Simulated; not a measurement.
# AlRu: a test of stability by relaxation and further scans, part 4 of 4

The task, for AlRu: break the symmetry and see whether a relaxation comes back.

DFT PBE, scalar-relativistic, plane waves, PAW. The steps go on from the part before.

## (9) Relaxation of the disturbed structure

File input.yaml:

```yaml
crystal:
  lattice:
    - [2.9659164037, 0.2369426047, 0.1089891202]
    - [0.2369426047, 2.9252701053, 0.2093573091]
    - [0.2179782404, 0.4187146182, 5.9281126397]
  atoms:
    - { symbol: Al, position: [-0.1480684838, 0.0861664416, 0.5501701131] }
    - { symbol: Al, position: [0.0562688762, 0.0442387481, -0.0268734716] }
    - { symbol: Ru, position: [0.42140464, 0.4159336497, 0.2483715014] }
    - { symbol: Ru, position: [0.6703949676, 0.4536611606, 0.728331857] }
basis:
  ecutwfc: 420
kpoints:
  mp_grid: { grid: [12, 12, 6] }
hamiltonian:
  xc: pbe
scf:
  occupations: { method: gaussian, width: 0.15 }
output:
  forces: true
  stress: true
  eigenvalues: true
relax:
  adjacent_minimum: "off"
  f_tol: 0.01
  max_steps: 80
  cell: { stress_tol: 0.1 }
```

Run with:

```
dft run input.yaml --threads 1 --pin off --max-ram 2560MiB --backend cpu --events-out ev --progress --plain --runs-dir out
```

The program printed:

```text
Warning: RAYON_NUM_THREADS=1 ignored (pool sized by the plan → 1); use --threads N
Engine: dft, x86_64-unknown-linux-gnu
Pseudopotentials: kind: paw
Pseudopotential: Al, paw, valence charge 3, recommended cutoff 420 eV (normal), Al.paw
Pseudopotential: Ru, paw, valence charge 16, recommended cutoff 420 eV (normal), Ru.paw
Functional definition: PBE
  parameter kappa = 0.804
  parameter beta = 0.06672455060314922
  exchange = pbe_x(kappa = kappa, mu = beta*pi^2/3)
  correlation = pbe_c(beta = beta)
Crystal: 4 atoms, lattice volume = 50.792 Å³
Basis set: ecut = 420 eV, 987 PW (Γ), exchange–correlation on 40×40×80 points (8 copies of the dense FFT grid, shifted against one another)
Bands: 23, of which v1, the nominal top of the filled ones, is band 19 counted from 1 (18 counted from 0)
Symmetry: 1 space group operations
Space group: P1 (ITA 1), of the structure as read, at distance tolerance 3.7e-5 Å
k-points: 436 of 864 (time reversal used)
Non-local potential: Al, projectors of the file, l = 0: 2, l = 1: 2, l = 2: 1
Non-local potential: Ru, projectors of the file, l = 0: 3, l = 1: 2, l = 2: 2, l = 3: 1
PAW form: soft (Blöchl's): semilocal exchange-correlation on the pseudo side does not see the compensation charge
PAW one-centre angular grid: Al, 110 points (default); XC on 64 Gauss nodes
PAW one-centre angular grid: Ru, 590 points (default); XC on 64 Gauss nodes
Initial density: superposition of atomic densities (neutral atoms: chi_scale 0, normalization atom), corrected by the library's trained network
Initial wavefunctions: pseudopotential atomic-orbital guess
Functional: x = pbe(κ = 0.804, μ = 0.2195149727645171), c = pbe(β = 0.06672455060314922)
SCF iter   1: F=—  HF=-12823.508572 eV  |F-HF|=—  |Δ(HF+E_count)|=         —  Δρ=2.32e-2  dr2=5.31e-1  ethr=1.77e-3  ⟨swp⟩=5.4  Hψ=46206  notcnv=0
preconditioner: auto → Kerker (q_TF=auto, 2.599 Å⁻¹)  [metal: Δε(μ)=0.007 eV  Ē_g=6.340 eV  σ=0.150 eV  W_gap=0.03  n_scr=16 (ndim 8)  ℏωp=24.4 eV  f_vac=0.000  D(μ)=2.63/eV (n_scr^D=24)]
SCF iter   2: F=—  HF=-12823.484427 eV  |F-HF|=—  |Δ(HF+E_count)|=   2.41e-2  Δρ=9.68e-3  dr2=1.33e-1  ethr=1.40e-3  ⟨swp⟩=1.0  Hψ=13527  notcnv=0
SCF iter   3: F=—  HF=-12823.466378 eV  |F-HF|=—  |Δ(HF+E_count)|=   1.80e-2  Δρ=2.25e-3  dr2=9.62e-3  ethr=3.50e-4  ⟨swp⟩=1.0  Hψ=10008  notcnv=0
SCF iter   4: F=—  HF=-12823.465020 eV  |F-HF|=—  |Δ(HF+E_count)|=   1.36e-3  Δρ=6.05e-4  dr2=3.72e-4  ethr=2.53e-5  ⟨swp⟩=2.4  Hψ=15937  notcnv=0
SCF iter   5: F=—  HF=-12823.464916 eV  |F-HF|=—  |Δ(HF+E_count)|=   1.04e-4  Δρ=2.14e-4  dr2=4.18e-5  ethr=9.80e-7  ⟨swp⟩=2.0  Hψ=16182  notcnv=0
SCF iter   6: F=—  HF=-12823.464896 eV  |F-HF|=—  |Δ(HF+E_count)|=   1.93e-5  Δρ=4.94e-5  dr2=1.88e-6  ethr=1.10e-7  ⟨swp⟩=2.4  Hψ=15998  notcnv=0  defer=2
SCF iter   7: F=—  HF=-12823.464896 eV  |F-HF|=—  |Δ(HF+E_count)|=   2.40e-7  Δρ=1.61e-5  dr2=1.25e-7  ethr=4.95e-9  ⟨swp⟩=2.1  Hψ=16566  notcnv=0  defer=2
SCF iter   8: F=-12823.464896 eV  HF=-12823.464896 eV  |F-HF|=4.92e-9  |Δ(HF+E_count)|=   2.57e-8  Δρ=3.74e-6  dr2=8.18e-9  ethr=2.63e-10  ⟨swp⟩=4.9  Hψ=41949  notcnv=0
SCF 1 converged in 8 iterations: F = -12823.464896 eV  dr2 = 8.18e-9
relax step   1: F+E_penalty+E_count = -12823.46489613 eV  Δ(F+E_penalty+E_count) = +0.000e0 eV  max|allowed force component| = 2.329e1 eV/Å  Δτ_max = 0.0000 Å  P = +83.525 GPa  Ω = 50.792 Å³  (8 SCF iters, dr2 threshold 1.00e-7 eV, accepted)
Crystal: 4 atoms, lattice volume = 54.495 Å³
Basis set: ecut = 420 eV, 1059 PW (Γ), exchange–correlation on 40×40×80 points (8 copies of the dense FFT grid, shifted against one another)
Initial density: handed on by an earlier stage of this run
Initial wavefunctions: those handed on with the density
SCF iter   1: F=—  HF=-12832.521193 eV  |F-HF|=—  |Δ(HF+E_count)|=         —  Δρ=8.67e-2  dr2=1.12e1  ethr=3.10e-3  ⟨swp⟩=5.6  Hψ=45640  notcnv=0
preconditioner: auto → Kerker (q_TF=auto, 2.569 Å⁻¹)  [metal: Δε(μ)=0.003 eV  Ē_g=5.859 eV  σ=0.150 eV  W_gap=0.01  n_scr=16 (ndim 8)  ℏωp=23.6 eV  f_vac=0.000  D(μ)=3.37/eV (n_scr^D=38)]
SCF iter   2: F=—  HF=-12831.877739 eV  |F-HF|=—  |Δ(HF+E_count)|=   6.43e-1  Δρ=4.14e-2  dr2=3.04e0  ethr=3.10e-3  ⟨swp⟩=2.0  Hψ=15013  notcnv=0  defer=26
SCF iter   3: F=—  HF=-12831.659869 eV  |F-HF|=—  |Δ(HF+E_count)|=   2.18e-1  Δρ=1.24e-2  dr2=3.85e-2  ethr=3.10e-3  ⟨swp⟩=2.2  Hψ=12879  notcnv=0  defer=26
SCF iter   4: F=—  HF=-12831.652929 eV  |F-HF|=—  |Δ(HF+E_count)|=   6.94e-3  Δρ=5.41e-3  dr2=2.75e-2  ethr=1.01e-4  ⟨swp⟩=2.6  Hψ=20589  notcnv=0  defer=26
SCF iter   5: F=—  HF=-12831.650803 eV  |F-HF|=—  |Δ(HF+E_count)|=   2.13e-3  Δρ=1.20e-3  dr2=2.39e-3  ethr=7.23e-5  ⟨swp⟩=1.0  Hψ=10208  notcnv=0  defer=26
SCF iter   6: F=—  HF=-12831.650543 eV  |F-HF|=—  |Δ(HF+E_count)|=   2.61e-4  Δρ=3.29e-4  dr2=3.77e-5  ethr=6.28e-6  ⟨swp⟩=1.0  Hψ=10120  notcnv=0  defer=26
SCF iter   7: F=—  HF=-12831.650544 eV  |F-HF|=—  |Δ(HF+E_count)|=   9.29e-7  Δρ=5.17e-5  dr2=1.61e-6  ethr=9.93e-8  ⟨swp⟩=2.1  Hψ=14752  notcnv=0  defer=26
SCF iter   8: F=-12831.650543 eV  HF=-12831.650543 eV  |F-HF|=3.73e-8  |Δ(HF+E_count)|=   2.38e-7  Δρ=1.24e-5  dr2=7.44e-8  ethr=1.05e-9  ⟨swp⟩=5.5  Hψ=44352  notcnv=0
SCF 2 converged in 8 iterations: F = -12831.650543 eV  dr2 = 7.44e-8
relax step   2: F+E_penalty+E_count = -12831.65054328 eV  Δ(F+E_penalty+E_count) = -8.186e0 eV  max|allowed force component| = 5.929e0 eV/Å  Δτ_max = 0.1919 Å  P = +23.444 GPa  Ω = 54.495 Å³  energy of the carried Pulay correction = -2.241e-3 eV  (8 SCF iters, dr2 threshold 4.00e-7 eV, accepted)
Crystal: 4 atoms, lattice volume = 54.396 Å³
Basis set: ecut = 420 eV, 1041 PW (Γ), exchange–correlation on 40×40×80 points (8 copies of the dense FFT grid, shifted against one another)
SCF iter   1: F=—  HF=-12834.117403 eV  |F-HF|=—  |Δ(HF+E_count)|=         —  Δρ=4.66e-2  dr2=2.18e0  ethr=3.10e-3  ⟨swp⟩=5.2  Hψ=47470  notcnv=0
preconditioner: auto → Kerker (q_TF=auto, 2.570 Å⁻¹)  [metal: Δε(μ)=0.001 eV  Ē_g=5.850 eV  σ=0.150 eV  W_gap=0.00  n_scr=16 (ndim 8)  ℏωp=23.6 eV  f_vac=0.000  D(μ)=3.28/eV (n_scr^D=38)]
SCF iter   2: F=—  HF=-12834.003677 eV  |F-HF|=—  |Δ(HF+E_count)|=   1.14e-1  Δρ=2.22e-2  dr2=5.49e-1  ethr=3.10e-3  ⟨swp⟩=1.2  Hψ=13599  notcnv=0
SCF iter   3: F=—  HF=-12833.965566 eV  |F-HF|=—  |Δ(HF+E_count)|=   3.81e-2  Δρ=3.77e-3  dr2=1.77e-2  ethr=1.45e-3  ⟨swp⟩=1.0  Hψ=10000  notcnv=0  defer=1
SCF iter   4: F=—  HF=-12833.963486 eV  |F-HF|=—  |Δ(HF+E_count)|=   2.08e-3  Δρ=6.96e-4  dr2=6.45e-4  ethr=4.65e-5  ⟨swp⟩=1.1  Hψ=10151  notcnv=0  defer=1
SCF iter   5: F=—  HF=-12833.963424 eV  |F-HF|=—  |Δ(HF+E_count)|=   6.25e-5  Δρ=1.91e-4  dr2=2.16e-5  ethr=1.70e-6  ⟨swp⟩=2.2  Hψ=12601  notcnv=0  defer=1
SCF iter   6: F=—  HF=-12833.963344 eV  |F-HF|=—  |Δ(HF+E_count)|=   7.96e-5  Δρ=4.37e-5  dr2=2.01e-6  ethr=5.68e-8  ⟨swp⟩=2.0  Hψ=17661  notcnv=0  defer=22
SCF iter   7: F=-12833.963344 eV  HF=-12833.963344 eV  |F-HF|=2.37e-8  |Δ(HF+E_count)|=   2.67e-7  Δρ=1.06e-5  dr2=5.05e-8  ethr=1.05e-9  ⟨swp⟩=5.6  Hψ=43435  notcnv=0
SCF 3 converged in 7 iterations: F = -12833.963344 eV  dr2 = 5.05e-8
relax step   3: F+E_penalty+E_count = -12833.96334364 eV  Δ(F+E_penalty+E_count) = -2.313e0 eV  max|allowed force component| = 2.409e0 eV/Å  Δτ_max = 0.1947 Å  P = +7.454 GPa  Ω = 54.396 Å³  energy of the carried Pulay correction = -2.183e-3 eV  (7 SCF iters, dr2 threshold 4.00e-7 eV, accepted)
[... 12 lines left out ...]
relax step   4: F+E_penalty+E_count = -12834.73803937 eV  Δ(F+E_penalty+E_count) = -7.747e-1 eV  max|allowed force component| = 1.031e0 eV/Å  Δτ_max = 0.1576 Å  P = +4.766 GPa  Ω = 53.412 Å³  energy of the carried Pulay correction = -1.602e-3 eV  (7 SCF iters, dr2 threshold 4.00e-7 eV, accepted)
[... 12 lines left out ...]
relax step   5: F+E_penalty+E_count = -12834.94924970 eV  Δ(F+E_penalty+E_count) = -2.112e-1 eV  max|allowed force component| = 3.220e-2 eV/Å  Δτ_max = 0.1165 Å  P = -2.281 GPa  Ω = 54.717 Å³  energy of the carried Pulay correction = -2.370e-3 eV  (7 SCF iters, dr2 threshold 4.00e-7 eV, accepted)
[... 12 lines left out ...]
relax step   6: F+E_penalty+E_count = -12834.95377248 eV  Δ(F+E_penalty+E_count) = -4.523e-3 eV  max|allowed force component| = 3.435e-3 eV/Å  Δτ_max = 0.0037 Å  P = +0.742 GPa  Ω = 53.920 Å³  energy of the carried Pulay correction = -1.903e-3 eV  (6 SCF iters, dr2 threshold 4.00e-7 eV, accepted)
[... 12 lines left out ...]
relax step   7: F+E_penalty+E_count = -12834.95411210 eV  Δ(F+E_penalty+E_count) = -3.396e-4 eV  max|allowed force component| = 8.958e-4 eV/Å  Δτ_max = 0.0004 Å  P = +0.017 GPa  Ω = 54.105 Å³  energy of the carried Pulay correction = -2.013e-3 eV  (6 SCF iters, dr2 threshold 4.00e-7 eV, accepted)
[... 12 lines left out ...]
relax step   8: F+E_penalty+E_count = -12834.96383702 eV  Δ(F+E_penalty+E_count) = -9.725e-3 eV  max|allowed force component| = 8.939e-4 eV/Å  Δτ_max = 0.0000 Å  P = +0.331 GPa  Ω = 54.105 Å³  stress off target by 7.47e-1 GPa  SCF on the basis re-selected at this cell (its energy is not comparable with the rows above)  (6 SCF iters)
[... 13 lines left out ...]
relax step   9: F+E_penalty+E_count = -12834.96408610 eV  Δ(F+E_penalty+E_count) = -2.491e-4 eV  max|allowed force component| = 2.124e-4 eV/Å  Δτ_max = 0.0001 Å  P = +0.014 GPa  Ω = 54.189 Å³  energy of the carried Pulay correction = -3.534e-5 eV  (6 SCF iters, dr2 threshold 4.00e-7 eV, accepted)
iter 1 solved again at ethr=4.51e-8 eV; its pass at ethr=3.10e-3 eV (dr2=1.71e-5 eV) is discarded
SCF iter   1: F=—  HF=-12834.964154 eV  |F-HF|=—  |Δ(HF+E_count)|=         —  Δρ=6.16e-6  dr2=4.87e-9  ethr=4.51e-8  ⟨swp⟩=3.0  Hψ=69995  notcnv=0
preconditioner: auto → Kerker (q_TF=auto, 2.572 Å⁻¹)  [metal: Δε(μ)=0.019 eV  Ē_g=5.879 eV  σ=0.150 eV  W_gap=0.07  n_scr=16 (ndim 8)  ℏωp=23.7 eV  f_vac=0.000  D(μ)=2.93/eV (n_scr^D=28)]
SCF iter   2: F=—  HF=-12834.964125 eV  |F-HF|=—  |Δ(HF+E_count)|=   2.90e-5  Δρ=2.97e-6  dr2=8.03e-10  ethr=1.28e-11  ⟨swp⟩=2.7  Hψ=19286  notcnv=0
SCF iter   3: F=—  HF=-12834.964125 eV  |F-HF|=—  |Δ(HF+E_count)|=  7.33e-10  Δρ=1.27e-6  dr2=1.70e-10  ethr=2.11e-12  ⟨swp⟩=1.2  Hψ=11010  notcnv=0
iter 4 did not close the SCF: its close was put off for the readings that it lacked (scf_convergence_deferred on its scf_iter line)
SCF iter   4: F=-12834.964125 eV  HF=-12834.964125 eV  |F-HF|=5.46e-12  |Δ(HF+E_count)|=  2.07e-10  Δρ=1.48e-7  dr2=1.08e-11  ethr=1.00e-12  ⟨swp⟩=1.1  Hψ=10127  notcnv=0
iter 5 did not close the SCF: its close was put off for the readings that it lacked (scf_convergence_deferred on its scf_iter line)
SCF iter   5: F=-12834.964125 eV  HF=-12834.964125 eV  |F-HF|=1.82e-12  |Δ(HF+E_count)|=  1.82e-12  Δρ=5.68e-8  dr2=2.38e-12  ethr=1.00e-12  ⟨swp⟩=1.0  Hψ=10028  notcnv=0
iter 6 did not close the SCF: its close was put off for the readings that it lacked (scf_convergence_deferred on its scf_iter line)
SCF iter   6: F=-12834.964125 eV  HF=-12834.964125 eV  |F-HF|=0.00e0  |Δ(HF+E_count)|=    0.00e0  Δρ=1.32e-8  dr2=1.14e-13  ethr=1.00e-12  ⟨swp⟩=1.0  Hψ=10028  notcnv=0
iter 7 did not close the SCF: its close was put off for the readings that it lacked (scf_convergence_deferred on its scf_iter line)
SCF iter   7: F=-12834.964125 eV  HF=-12834.964125 eV  |F-HF|=1.82e-12  |Δ(HF+E_count)|=    0.00e0  Δρ=5.95e-9  dr2=2.43e-14  ethr=1.00e-12  ⟨swp⟩=1.0  Hψ=10028  notcnv=0
SCF iter   8: F=-12834.964125 eV  HF=-12834.964125 eV  |F-HF|=1.82e-12  |Δ(HF+E_count)|=    0.00e0  Δρ=9.71e-10  dr2=4.20e-16  ethr=1.00e-12  ⟨swp⟩=1.8  Hψ=22389  notcnv=0
SCF 10 converged in 8 iterations: F = -12834.964125 eV  dr2 = 4.20e-16
relax step  10: F+E_penalty+E_count = -12834.96412507 eV  Δ(F+E_penalty+E_count) = -3.897e-5 eV  max|allowed force component| = 2.124e-4 eV/Å  Δτ_max = 0.0000 Å  P = +0.013 GPa  Ω = 54.189 Å³  stress off target by 5.42e-2 GPa  SCF on the basis re-selected at this cell (its energy is not comparable with the rows above)  (8 SCF iters)
basis re-selected at this cell: Δ(F+E_penalty+E_count) = -3.897e-5 eV, ΔP = -0.001 GPa vs the last step (what re-selecting the basis moved, of the pressure what is left beyond the Pulay correction that the steps carried, after the strain that the cell walked since its last selection, with what the two solves' SCF thresholds leave and, on support functions, any second-order correction that the steps lacked; it is no measure of the basis error at this ecutwfc). This SCF's stress stands 5.42e-2 GPa from its target on what of the cell is left free (relax.cell.stress_tol is 1.00e-1 GPa) and its largest allowed force component is 2.12e-4 eV/Å (relax.f_tol is 1.00e-2 eV/Å): within both
SCF converged after 8 iterations
Free energy (F): -12834.964125 eV
Harris-Foulkes:  -12834.964125 eV  (|F-HF|=1.82e-12)
Internal energy: -12834.931116 eV  (E = F + TS)
E sigma→0 (E₀):  -12834.947621 eV
Entropy (-TS):   -0.033009 eV (-8.252 meV/atom)
Fermi energy:    15.871754 eV
--- Per-component energies (eV) ---
  E_band       = -247.662378
  E_kinetic    = 1085.232097
  E_local      = -3618.658698  (includes V_loc(G=0)·N_el)
  E_nonlocal   = 709.056775
  E_hartree    = 1285.581188
  E_xc         = -463.992177
  E_vxc        = -540.842948  (∫ρ·V_xc dr)
  E_paw        = -7858.316335  (= ΣΔE_a)
  E_vpaw       = -453.611640  (= ΣTr[D̂ρ^β])
  E_aug_tail   = -0.000339  (compensation charges beyond the density's cutoff)
  E_ewald      = -3973.833627
  E_smearing   = -0.033009  (= −TS)
  E_closure    = 0.000000  (closes the sum)
  Σ components = -12834.964125   (vs F -12834.964125, Δ=0.00e0)
--- Forces (eV/Å), atoms counted from 1 ---
  atom   1  Al    -0.00019576     0.00001051     0.00017247
  atom   2  Al    -0.00019872    -0.00006871    -0.00001846
  atom   3  Ru     0.00018206     0.00016866    -0.00008715
  atom   4  Ru     0.00021242    -0.00011046    -0.00006686
  max |Σ_I F_I| component: 5.29e-10 eV/Å
--- Stress (GPa, compression-positive) ---
        0.010847      -0.029813       0.003445
       -0.029813       0.017192      -0.024438
        0.003445      -0.024438       0.010429
  P = ⅓ Tr σ = 0.0128 GPa (0.128 kbar)
--- Band table (eV; the first three rows and the last of 436) ---
  k-point 0: bands = ["-55.9119", "-55.8971", "-26.0633", "-25.8636", "-25.8636", "-25.8636", "-25.8467", "-25.8466", "6.2934", "10.1155", "10.4222", "12.3820", "12.3820", "13.1692", "14.3041", "14.3058", "16.0544", "16.0554", "16.0558", "16.3032", "18.1332", "21.9076", "21.9078"]
  k-point 1: bands = ["-55.9109", "-55.8981", "-26.0501", "-25.8772", "-25.8625", "-25.8624", "-25.8479", "-25.8478", "6.4250", "9.2103", "11.2895", "12.4260", "12.4281", "13.1083", "14.3938", "14.3954", "15.8925", "15.8936", "16.0713", "16.2860", "18.1390", "21.2738", "22.1707"]
  k-point 2: bands = ["-55.9082", "-55.9008", "-26.0139", "-25.9141", "-25.8594", "-25.8594", "-25.8510", "-25.8509", "6.8118", "8.2476", "12.0695", "12.5058", "12.5580", "12.9490", "14.6522", "14.6538", "15.4994", "15.5007", "16.1155", "16.2394", "18.3166", "20.0423", "22.8662"]
  k-point 435: bands = ["-55.8756", "-55.8756", "-26.0276", "-26.0276", "-26.0275", "-26.0275", "-25.9237", "-25.9237", "10.5181", "10.5182", "12.2277", "12.2278", "12.2287", "12.2287", "14.5519", "14.5519", "17.4346", "17.4346", "17.7565", "17.7565", "17.7592", "17.7592", "20.3325"]
--- Relaxed structure (8 steps of the walk, 8 accepted, 2 SCFs on fresh bases) ---
  F+E_penalty+E_count = -12834.96412507 eV   max|allowed force component| = 2.124e-4 eV/Å   (the final SCF, on the basis selected at the relaxed cell)
  cell:  # Å, volume = 54.1895 Å³
    - [3.003539168792387, 0.0003622675071521392, -4.1781955000347315e-5]
    - [0.0003525472118754546, 3.0034297732835373, 0.0002869813894967044]
    - [-8.065118901148804e-5, 0.0005976739939884124, 6.007092915342275]
  atoms:
    - { symbol: Al, position: [4.361815955626912e-6, -1.0098316454079247e-6, 0.4999977076571551] }
    - { symbol: Al, position: [4.488628833978163e-6, 2.320950727754499e-6, 5.649232681062819e-7] }
    - { symbol: Ru, position: [0.4999961165721482, 0.4999943286709901, 0.2500009650345958] }
    - { symbol: Ru, position: [0.49999503298306186, 0.500004360209928, 0.7500007622849807] }
```

Wall time 16 min (1 thread of Intel Xeon at 2.50GHz (Skylake/Cascade Lake), shared host); peak memory 0.79 GiB.

The steps of the relaxation:

```
step  energy from step 1 (eV/cell)  largest force component (eV/Å)  pressure (GPa)  volume (Å³)
   1                        0.0000                         23.2898           83.53        50.79
   2                       -8.1856                          5.9287           23.44        54.50
   3                      -10.4984                          2.4092            7.45        54.40
   4                      -11.2731                          1.0308            4.77        53.41
   5                      -11.4844                          0.0322           -2.28        54.72
   6                      -11.4889                          0.0034            0.74        53.92
   7                      -11.4892                          0.0009            0.02        54.11
   8                      -11.4989                          0.0009            0.33        54.11
   9                      -11.4992                          0.0002            0.01        54.19
  10                      -11.4992                          0.0002            0.01        54.19
```

Step 1 is the start. Steps 8, 10 each repeat the geometry before them on a plane-wave basis chosen anew, so the energy can jump there without any move.

|  | before | after | change |
| --- | --- | --- | --- |
| a (Å) | 2.977 | 3.004 | +0.9 % |
| b (Å) | 2.942 | 3.003 | +2.1 % |
| c (Å) | 5.947 | 6.007 | +1.0 % |
| α (°) | 81.73 | 89.99 | +10.1 % |
| β (°) | 85.49 | 90.00 | +5.3 % |
| γ (°) | 80.68 | 89.99 | +11.5 % |
| volume (Å³/atom) | 12.70 | 13.55 | +6.7 % |
| shortest distance (Å) | 1.623 | 2.601 | +60.2 % |
| space group (0.01 Å) | P1 | Pm-3m | changed |

## (10) Summary of results

What follows sums up all 4 parts. Changes of volume or cell count from the first structure of part 1.

| quantity | value |
| --- | --- |
| cost of the disturbance (test of stability by relaxation, step 3) | 2431.0 meV/atom |
| end of the relaxation, from the reference (test of stability by relaxation, step 3) | -0.0 meV/atom |
| final space group (test of stability by relaxation, step 3) | Pm-3m (tolerance 0.05 Å; reference Pm-3m) |
| volume change (test of stability by relaxation, step 3) | -0.05 % |
| cost of the disturbance (symmetry broken, then relaxed, step 7) | 2874.8 meV/atom |
| end of the relaxation, from the reference (symmetry broken, then relaxed, step 7) | -0.0 meV/atom |
| final space group (symmetry broken, then relaxed, step 7) | Pm-3m (tolerance 0.05 Å; reference Pm-3m) |
| volume change (symmetry broken, then relaxed, step 7) | -0.06 % |

**Reading.** Test of stability by relaxation, step 3: the relaxation returns to the undisturbed structure, within 1.5 meV/atom: a sign of a true local minimum against this disturbance. Symmetry broken, then relaxed, step 7: it comes back to the reference (within 1.5 meV/atom), so the structure resists this disturbance. Where forces pass 15 eV/Å atoms stand far too close, the PAW spheres overlap strongly and those numbers are rough.
